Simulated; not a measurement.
**Zn4SeS3: properties of a relaxed candidate**

The task, for Zn4SeS3: compute bands, density of states and charges, tighten the relaxation, test it by its phonons and repeat the electronic structure at other levels of theory.

Program: an electronic-structure code. Level of theory: DFT PBE, scalar-relativistic, plane waves, PAW, unless a step names another level. These are calculated values, not measurements.

1 further run of the same task is left out (set aside as unsound or not needed).

## (1) The starting structure

Symmetry: P-43m, No. 215, cubic system. The conventional cell has a = 5.516 Å, b = 5.516 Å, c = 5.516 Å, α = 90.00°, β = 90.00°, γ = 90.00°. Zn (site symmetry 3m) has 3 S at 2.37 Å and 1 Se at 2.45 Å as nearest neighbours. Se (site symmetry -43m) has 4 Zn at 2.45 Å as nearest neighbours. S (site symmetry -42m) has 4 Zn at 2.37 Å as nearest neighbours.

Coordinates:

```xyz
8
Lattice="5.5156 0.0000 0.0000 0.0000 5.5156 0.0000 0.0000 0.0000 5.5156" Properties=species:S:1:pos:R:3 pbc="T T T"
Zn    4.1014    4.1014    4.1014
Zn    4.1014    1.4142    1.4142
Zn    1.4142    4.1014    1.4142
Zn    1.4142    1.4142    4.1014
Se    0.0000    0.0000    0.0000
S     2.7578    2.7578    0.0000
S     2.7578    0.0000    2.7578
S     0.0000    2.7578    2.7578
```

The cell was relaxed beforehand at this level, from a generated guess; it is a trial structure. At a tolerance of 0.02 Å it has space group P-43m (No. 215); it has 20.97 Å³/atom, an uncorrected energy of -0.79 eV/atom over the elements.

## (2) Static run: bands, density of states and charges

input.yaml

```yaml
crystal:
  lattice:
    - [5.5155750895, 0.0, 0.0]
    - [0.0, 5.5155750895, 0.0]
    - [0.0, 0.0, 5.5155750895]
  atoms:
    - { symbol: Zn, position: [0.7436056294, 0.7436056294, 0.7436056294] }
    - { symbol: Zn, position: [0.7436056294, 0.2563943706, 0.2563943706] }
    - { symbol: Zn, position: [0.2563943706, 0.7436056294, 0.2563943706] }
    - { symbol: Zn, position: [0.2563943706, 0.2563943706, 0.7436056294] }
    - { symbol: Se, position: [0.0, 0.0, 0.0] }
    - { symbol: S, position: [0.5, 0.5, 0.0] }
    - { symbol: S, position: [0.5, 0.0, 0.5] }
    - { symbol: S, position: [0.0, 0.5, 0.5] }
basis:
  ecutwfc: 420
kpoints:
  mp_grid: { grid: [6, 6, 6] }
  band_path:
    path:
      - [[0.0, 0.0, 0.0], [0.0, 0.5, 0.0], [0.5, 0.5, 0.0], [0.0, 0.0, 0.0], [0.5, 0.5, 0.5], [0.0, 0.5, 0.0]]
      - [[0.5, 0.5, 0.5], [0.5, 0.5, 0.0]]
    npoints: 14
hamiltonian:
  xc: pbe
scf:
  occupations: { method: gaussian, width: 0.02 }
  n_extra_bands: 20
output:
  forces: true
  stress: true
  eigenvalues: true
  populations: true
  dos: { projected: true, de: 0.02, nscf_kmesh: { grid: [9, 9, 9] } }
  bader: true
  write_density: true
  write_potential: true
  elf: true
  volumetric_format: npy
```

Run with:

```
$ dft run input.yaml --threads 1 --pin off --max-ram 2560MiB --backend cpu --events-out ev --progress --plain --runs-dir out
```

What it wrote:

```text
Warning: RAYON_NUM_THREADS=1 ignored (pool sized by the plan → 1); use --threads N
scf.n_extra_bands = 20 over 41 filled bands (N_el = 82.0): the run solves 61 bands
Engine: dft, x86_64-unknown-linux-gnu
Pseudopotentials: kind: paw
Pseudopotential: Zn, paw, valence charge 12, recommended cutoff 420 eV (normal), Zn.paw
Pseudopotential: Se, paw, valence charge 16, recommended cutoff 420 eV (normal), Se.paw
Pseudopotential: S, paw, valence charge 6, recommended cutoff 420 eV (normal), S.paw
Functional definition: PBE
  parameter kappa = 0.804
  parameter beta = 0.06672455060314922
  exchange = pbe_x(kappa = kappa, mu = beta*pi^2/3)
  correlation = pbe_c(beta = beta)
Crystal: 8 atoms, lattice volume = 167.792 Å³
Basis set: ecut = 420 eV, 3239 PW (Γ), exchange–correlation on 80×80×80 points (8 copies of the dense FFT grid, shifted against one another)
Bands: 61, of which v1, the nominal top of the filled ones, is band 41 counted from 1 (40 counted from 0)
Symmetry: 24 space group operations
Space group: P-43m (ITA 215), of the structure as read, at distance tolerance 5.5e-5 Å
k-points: 20 of 216 (time reversal used)
Non-local potential: Zn, projectors of the file, l = 0: 2, l = 1: 2, l = 2: 3, l = 3: 1
Non-local potential: Se, projectors of the file, l = 0: 2, l = 1: 2, l = 2: 3, l = 3: 1
Non-local potential: S, projectors of the file, l = 0: 2, l = 1: 2, l = 2: 2
PAW form: soft (Blöchl's): semilocal exchange-correlation on the pseudo side does not see the compensation charge
PAW one-centre angular grid: Zn, 590 points (default); XC on 64 Gauss nodes
PAW one-centre angular grid: Se, 590 points (default); XC on 64 Gauss nodes
PAW one-centre angular grid: S, 110 points (default); XC on 64 Gauss nodes
Initial density: superposition of atomic densities (neutral atoms: chi_scale 0, normalization atom), corrected by the library's trained network
Initial wavefunctions: pseudopotential atomic-orbital guess
Functional: x = pbe(κ = 0.804, μ = 0.2195149727645171), c = pbe(β = 0.06672455060314922)
SCF iter   1: F=—  HF=-21457.676283 eV  |F-HF|=—  |Δ(HF+E_count)|=         —  Δρ=6.93e-4  dr2=1.13e-3  ethr=1.77e-3  ⟨swp⟩=7.0  Hψ=5822  notcnv=0  defer=76
preconditioner: auto → Resta (q_TF=auto, 2.421 Å⁻¹)  ε∞=4.6  [insulator: Δε(μ)=1.723 eV  Ē_g=12.841 eV  σ=0.020 eV  W_gap=1.00  n_scr=32 (ndim 8)  ℏωp=24.3 eV  f_vac=0.055  D(μ)=0.00/eV (n_scr^D=0)  ε∞_Penn≈4.6]
SCF iter   2: F=—  HF=-21457.676287 eV  |F-HF|=—  |Δ(HF+E_count)|=   4.22e-6  Δρ=4.50e-4  dr2=4.18e-4  ethr=1.37e-6  ⟨swp⟩=2.1  Hψ=2191  notcnv=0  defer=214
SCF iter   3: F=—  HF=-21457.676452 eV  |F-HF|=—  |Δ(HF+E_count)|=   1.65e-4  Δρ=3.37e-4  dr2=9.61e-5  ethr=5.10e-7  ⟨swp⟩=2.0  Hψ=1758  notcnv=0  defer=214
SCF iter   4: F=—  HF=-21457.676378 eV  |F-HF|=—  |Δ(HF+E_count)|=   7.49e-5  Δρ=9.49e-5  dr2=1.72e-5  ethr=1.17e-7  ⟨swp⟩=2.0  Hψ=1758  notcnv=0  defer=214
SCF iter   5: F=—  HF=-21457.676714 eV  |F-HF|=—  |Δ(HF+E_count)|=   3.37e-4  Δρ=4.08e-5  dr2=4.72e-6  ethr=2.10e-8  ⟨swp⟩=2.0  Hψ=1758  notcnv=0  defer=214
SCF iter   6: F=—  HF=-21457.676717 eV  |F-HF|=—  |Δ(HF+E_count)|=   2.32e-6  Δρ=1.89e-5  dr2=1.28e-6  ethr=5.76e-9  ⟨swp⟩=2.0  Hψ=1758  notcnv=0  defer=214
SCF iter   7: F=—  HF=-21457.676718 eV  |F-HF|=—  |Δ(HF+E_count)|=   9.02e-7  Δρ=6.59e-6  dr2=1.39e-7  ethr=1.56e-9  ⟨swp⟩=2.0  Hψ=1758  notcnv=0  defer=214
SCF iter   8: F=-21457.676718 eV  HF=-21457.676718 eV  |F-HF|=6.19e-9  |Δ(HF+E_count)|=   1.74e-7  Δρ=1.97e-6  dr2=8.67e-9  ethr=1.22e-10  ⟨swp⟩=15.4  Hψ=9164  notcnv=0
SCF 1 converged in 8 iterations: F = -21457.676718 eV  dr2 = 8.67e-9
NSCF: frozen V_eff on 86 k-points
NSCF: frozen V_eff on 35 k-points
SCF converged after 8 iterations
Free energy (F): -21457.676718 eV
Harris-Foulkes:  -21457.676718 eV  (|F-HF|=6.19e-9)
Internal energy: -21457.676718 eV  (E = F + TS)
E sigma→0 (E₀):  -21457.676718 eV
Fermi energy:    6.634522 eV
--- Per-component energies (eV) ---
  E_band       = -387.896845
  E_kinetic    = 962.622303
  E_local      = -10847.340779  (includes V_loc(G=0)·N_el)
  E_nonlocal   = 1947.337714
  E_hartree    = 4751.806887
  E_xc         = -943.323428
  E_vxc        = -567.099284  (∫ρ·V_xc dr)
  E_paw        = -11025.949817  (= ΣΔE_a)
  E_vpaw       = -1387.028478  (= ΣTr[D̂ρ^β])
  E_aug_tail   = -0.001967  (compensation charges beyond the density's cutoff)
  E_ewald      = -6302.827629
  E_smearing   = -0.000000  (= −TS)
  E_closure    = -0.000000  (closes the sum)
  Σ components = -21457.676718   (vs F -21457.676718, Δ=0.00e0)
--- Forces (eV/Å), atoms counted from 1 ---
  atom   1  Zn     0.00022655     0.00022655     0.00022655
  atom   2  Zn     0.00022655    -0.00022655    -0.00022655
  atom   3  Zn    -0.00022655     0.00022655    -0.00022655
  atom   4  Zn    -0.00022655    -0.00022655     0.00022655
  atom   5  Se     0.00000000    -0.00000000     0.00000000
  atom   6  S      0.00000000    -0.00000000    -0.00000000
  atom   7  S      0.00000000     0.00000000    -0.00000000
  atom   8  S      0.00000000    -0.00000000    -0.00000000
  max |Σ_I F_I| component: 6.01e-17 eV/Å
--- Stress (GPa, compression-positive) ---
        0.002144       0.000000       0.000000
        0.000000       0.002144      -0.000000
       -0.000000       0.000000       0.002144
  P = ⅓ Tr σ = 0.0021 GPa (0.021 kbar)
--- Band table (eV; the first three rows and the last of 20) ---
  k-point 0: bands = ["-40.7277", "-40.7277", "-40.7277", "-40.7233", "-40.7233", "-7.2558", "-6.1354", "-6.1354", "-6.0940", "-0.5608", "-0.5608", "-0.5608", "-0.5371", "-0.5371", "-0.5371", "-0.2609", "-0.2609", "-0.2609", "-0.2386", "-0.2386", "-0.2386", "-0.1165", "-0.1165", "-0.0521", "-0.0521", "-0.0521", "0.0525", "0.0985", "0.0985", "1.2307", "1.2307", "1.2307", "3.5230", "3.5230", "3.5230", "3.7073", "3.7073", "3.7073", "5.7694", "5.7694", "5.7694", "7.4994", "8.8931", "9.2118", "9.2118", "9.6523", "9.6523", "9.6523", "12.0036", "12.0036", "12.0036", "16.2991", "16.2991", "16.2991", "16.9320", "17.0893", "17.0893", "17.0893", "17.2344", "17.2344", "17.7138"]
  k-point 1: bands = ["-40.7278", "-40.7278", "-40.7277", "-40.7233", "-40.7233", "-7.1908", "-6.2145", "-6.1342", "-6.1034", "-0.5665", "-0.5449", "-0.5413", "-0.5413", "-0.5121", "-0.5121", "-0.2790", "-0.2790", "-0.2789", "-0.2541", "-0.2380", "-0.2380", "-0.1231", "-0.1123", "-0.0620", "-0.0620", "-0.0563", "-0.0155", "0.1140", "0.1348", "1.2352", "1.2352", "1.5395", "3.4077", "3.4515", "3.4515", "3.5605", "3.7603", "3.7603", "5.1446", "5.5844", "5.5844", "8.1668", "9.1690", "9.4842", "9.5886", "9.7909", "10.0093", "10.0093", "11.6459", "12.2879", "12.2879", "15.6670", "15.6714", "15.6714", "16.1199", "16.2450", "16.6145", "16.6145", "16.7579", "17.3214", "17.5398"]
  k-point 2: bands = ["-40.7278", "-40.7278", "-40.7277", "-40.7233", "-40.7233", "-7.0067", "-6.4451", "-6.1316", "-6.1030", "-0.5792", "-0.5638", "-0.4950", "-0.4950", "-0.4557", "-0.4557", "-0.3411", "-0.3411", "-0.3071", "-0.2792", "-0.2091", "-0.2091", "-0.1431", "-0.1138", "-0.1011", "-0.0947", "-0.0947", "-0.0674", "0.1923", "0.2041", "1.2459", "1.2459", "2.2311", "3.1918", "3.2174", "3.2174", "3.2913", "4.0596", "4.0596", "4.1469", "5.1384", "5.1384", "9.2088", "9.6233", "9.9702", "10.5506", "10.5889", "10.8748", "10.8748", "10.9180", "13.0406", "13.0406", "14.2851", "14.4220", "14.5156", "14.5156", "14.9840", "15.1589", "15.3810", "15.3810", "17.5460", "17.6980"]
  k-point 19: bands = ["-40.7278", "-40.7278", "-40.7278", "-40.7233", "-40.7233", "-6.4149", "-6.4149", "-6.4149", "-6.3840", "-0.4811", "-0.4811", "-0.4519", "-0.4519", "-0.4519", "-0.4272", "-0.4272", "-0.4272", "-0.0921", "-0.0921", "-0.0921", "-0.0906", "-0.0906", "-0.0906", "-0.0867", "-0.0867", "0.0303", "0.0790", "0.0790", "0.0790", "0.4442", "0.6949", "0.6949", "0.6949", "4.6806", "4.6806", "4.7923", "4.7923", "4.7923", "5.1939", "5.1939", "5.1939", "8.7413", "8.7413", "8.7413", "8.9870", "12.4314", "12.4314", "12.4314", "12.4853", "12.4853", "12.4853", "12.7435", "12.7435", "13.8608", "14.6456", "14.6456", "14.6456", "17.2094", "17.5106", "17.5106", "17.5106"]
--- Löwdin populations: 8 sites ---
  site symbol       q [e]
     0     Zn     10.7391
     1     Zn     10.7391
     2     Zn     10.7391
     3     Zn     10.7391
     4     Se     17.0495
     5      S      7.0728
     6      S      7.0728
     7      S      7.0728
  spilling = 0.009461 (of n_electrons = 82.000000)
--- Bader charges: 8 sites ---
  site symbol  charge [e]  shift [e]
     0     Zn      0.8527     0.0019
     1     Zn      0.8527     0.0019
     2     Zn      0.8527     0.0019
     3     Zn      0.8527     0.0019
     4     Se     -0.7513     0.0004
     5      S     -0.8865     0.0024
     6      S     -0.8865     0.0024
     7      S     -0.8865     0.0024
  estimated error of the sums over rays = 3.3e-4 e
```

Run time: 1.7 min. Hardware: 1 thread of Intel Xeon 6975P-C (Granite Rapids), shared host; peak memory 0.76 GiB.

Per atom:

```
atom  Löwdin electrons  Bader charge (e)  Bader volume (Å³)
 Zn1             10.74             +0.85               14.5
 Zn2             10.74             +0.85               14.5
 Zn3             10.74             +0.85               14.5
 Zn4             10.74             +0.85               14.5
 Se5             17.05             -0.75               29.9
  S6              7.07             -0.89               26.7
  S7              7.07             -0.89               26.7
  S8              7.07             -0.89               26.7
```

The Löwdin counts miss 0.78 of the 82 electrons, which the atomic orbitals do not span, so they are no charges.

bands.tsv at the labelled points (eV, zero at the valence-band top; the bands nearest the gap):

```
point  band 38  band 39  band 40  band 41  band 42  band 43  band 44  band 45
    Γ    -2.06     0.00     0.00     0.00     1.73     3.12     3.44     3.44
    X    -1.37    -1.37    -1.03    -1.03     4.12     4.18     4.43     4.48
    M    -1.13    -1.00    -0.71    -0.71     4.45     4.45     4.63     4.67
    Γ    -2.06     0.00     0.00     0.00     1.73     3.12     3.44     3.44
    R    -0.98    -0.58    -0.58    -0.58     2.97     2.97     2.97     3.22
    X    -1.37    -1.37    -1.03    -1.03     4.12     4.18     4.43     4.48
    R    -0.98    -0.58    -0.58    -0.58     2.97     2.97     2.97     3.22
    M    -1.13    -1.00    -0.71    -0.71     4.45     4.45     4.63     4.67
```

Highest filled and lowest empty level along the path:

```
distance (1/Å)  highest filled (eV)  lowest empty (eV)
          0.00                 0.00               1.73
          0.16                -0.14               2.25
          0.33                -0.49               3.15
          0.49                -0.91               3.91
          0.65                -1.00               4.16
          0.81                -0.82               4.35
          0.98                -0.69               4.45
          1.14                -0.71               4.45
          1.37                -0.41               4.01
          1.60                -0.14               3.09
          1.83                -0.02               2.01
          2.09                -0.05               2.12
          2.37                -0.35               3.08
          2.65                -0.61               3.11
          2.93                -0.58               2.97
          3.16                -0.68               3.29
          3.39                -0.87               3.86
          3.62                -1.01               4.12
          3.78                -0.58               2.99
          3.94                -0.65               3.39
          4.10                -0.70               4.03
          4.27                -0.71               4.43
```

States per cell in windows of 1 eV, from dos.tsv and pdos.tsv (zero at the valence-band top):

| from | to | total | Zn 4s | Zn 3d | Se 4p | S 3p |
| --- | --- | --- | --- | --- | --- | --- |
| -6 | -5 | 19.72 | 0.16 | 19.06 | 0.09 | 0.25 |
| -5 | -4 | 5.01 | 1.25 | 0.63 | 0.66 | 2.26 |
| -4 | -3 | 2.06 | 0.32 | 0.33 | 0.22 | 0.99 |
| -3 | -2 | 5.70 | 0.18 | 0.46 | 0.94 | 3.83 |
| -2 | -1 | 7.31 | 0.10 | 0.53 | 1.42 | 4.94 |
| -1 | 0 | 3.82 | 0.02 | 0.28 | 1.49 | 1.89 |
| 0 | 1 | 0.01 | 0.00 | 0.00 | 0.00 | 0.00 |
| 1 | 2 | 0.00 | 0.00 | 0.00 | 0.00 | 0.00 |
| 2 | 3 | 0.18 | 0.10 | 0.00 | 0.01 | 0.03 |
| 3 | 4 | 2.70 | 1.07 | 0.01 | 0.11 | 0.36 |
| 4 | 5 | 5.97 | 1.97 | 0.02 | 0.29 | 0.85 |
| 5 | 6 | 4.11 | 0.70 | 0.01 | 0.14 | 0.37 |
| 6 | 7 | 4.88 | 0.26 | 0.01 | 0.07 | 0.18 |

Below -6 eV lie 38 or so more states.

Density in a lattice plane of the grid's cell (edges 5.52 and 5.52 Å, at 0.000 of the third edge), which holds Se and S.

Values in e/Å³, 12 rows by 12 columns:
```
 8.94  2.60  0.53  0.16  0.05  0.02  0.02  0.02  0.05  0.16  0.53  2.60
 0.73  0.53  0.27  0.12  0.07  0.05  0.05  0.05  0.07  0.12  0.27  0.53
 0.19  0.16  0.12  0.10  0.11  0.14  0.16  0.14  0.11  0.10  0.12  0.16
 0.05  0.05  0.07  0.11  0.25  0.50  0.65  0.50  0.25  0.11  0.07  0.05
 0.02  0.02  0.05  0.14  0.50  1.05  0.99  1.05  0.50  0.14  0.05  0.02
 0.01  0.02  0.05  0.16  0.65  0.99 -0.03  0.99  0.65  0.16  0.05  0.02
 0.02  0.02  0.05  0.14  0.50  1.05  0.99  1.05  0.50  0.14  0.05  0.02
 0.05  0.05  0.07  0.11  0.25  0.50  0.65  0.50  0.25  0.11  0.07  0.05
 0.19  0.16  0.12  0.10  0.11  0.14  0.16  0.14  0.11  0.10  0.12  0.16
 0.73  0.53  0.27  0.12  0.07  0.05  0.05  0.05  0.07  0.12  0.27  0.53
 8.94  2.60  0.53  0.16  0.05  0.02  0.02  0.02  0.05  0.16  0.53  2.60
45.31  8.94  0.73  0.19  0.05  0.02  0.01  0.02  0.05  0.19  0.73  8.94
```
Columns run along the first of these edges and rows up along the second, over one cell in 12 and 12 even steps from the bottom left corner. Atoms in the plane (fractional): Se at (0.00, 0.00), S at (0.50, 0.50).

ELF in the same plane.

Values, 12 rows by 12 columns:
```
0.49 0.72 0.76 0.50 0.13 0.03 0.02 0.03 0.13 0.50 0.76 0.72
0.77 0.76 0.62 0.26 0.11 0.09 0.11 0.09 0.11 0.26 0.62 0.76
0.60 0.50 0.26 0.14 0.20 0.42 0.54 0.42 0.20 0.14 0.26 0.50
0.16 0.13 0.11 0.20 0.57 0.80 0.83 0.80 0.57 0.20 0.11 0.13
0.02 0.03 0.09 0.42 0.80 0.79 0.51 0.79 0.80 0.42 0.09 0.03
0.01 0.02 0.11 0.54 0.83 0.51 0.03 0.51 0.83 0.54 0.11 0.02
0.02 0.03 0.09 0.42 0.80 0.79 0.51 0.79 0.80 0.42 0.09 0.03
0.16 0.13 0.11 0.20 0.57 0.80 0.83 0.80 0.57 0.20 0.11 0.13
0.60 0.50 0.26 0.14 0.20 0.42 0.54 0.42 0.20 0.14 0.26 0.50
0.77 0.76 0.62 0.26 0.11 0.09 0.11 0.09 0.11 0.26 0.62 0.76
0.49 0.72 0.76 0.50 0.13 0.03 0.02 0.03 0.13 0.50 0.76 0.72
0.09 0.49 0.77 0.60 0.16 0.02 0.01 0.02 0.16 0.60 0.77 0.49
```
Columns run along the first of these edges and rows up along the second, over one cell in 12 and 12 even steps from the bottom left corner. Atoms in the plane (fractional): Se at (0.00, 0.00), S at (0.50, 0.50).

Both are smooth fields of the valence electrons: close to the nuclei they are not physical.

Outside the cores ELF peaks at 0.90 on the S–Zn line, 0.8 Å from S; 0.83 on the Se–Zn line, 0.9 Å from Se.

[end of part 1 of 2]
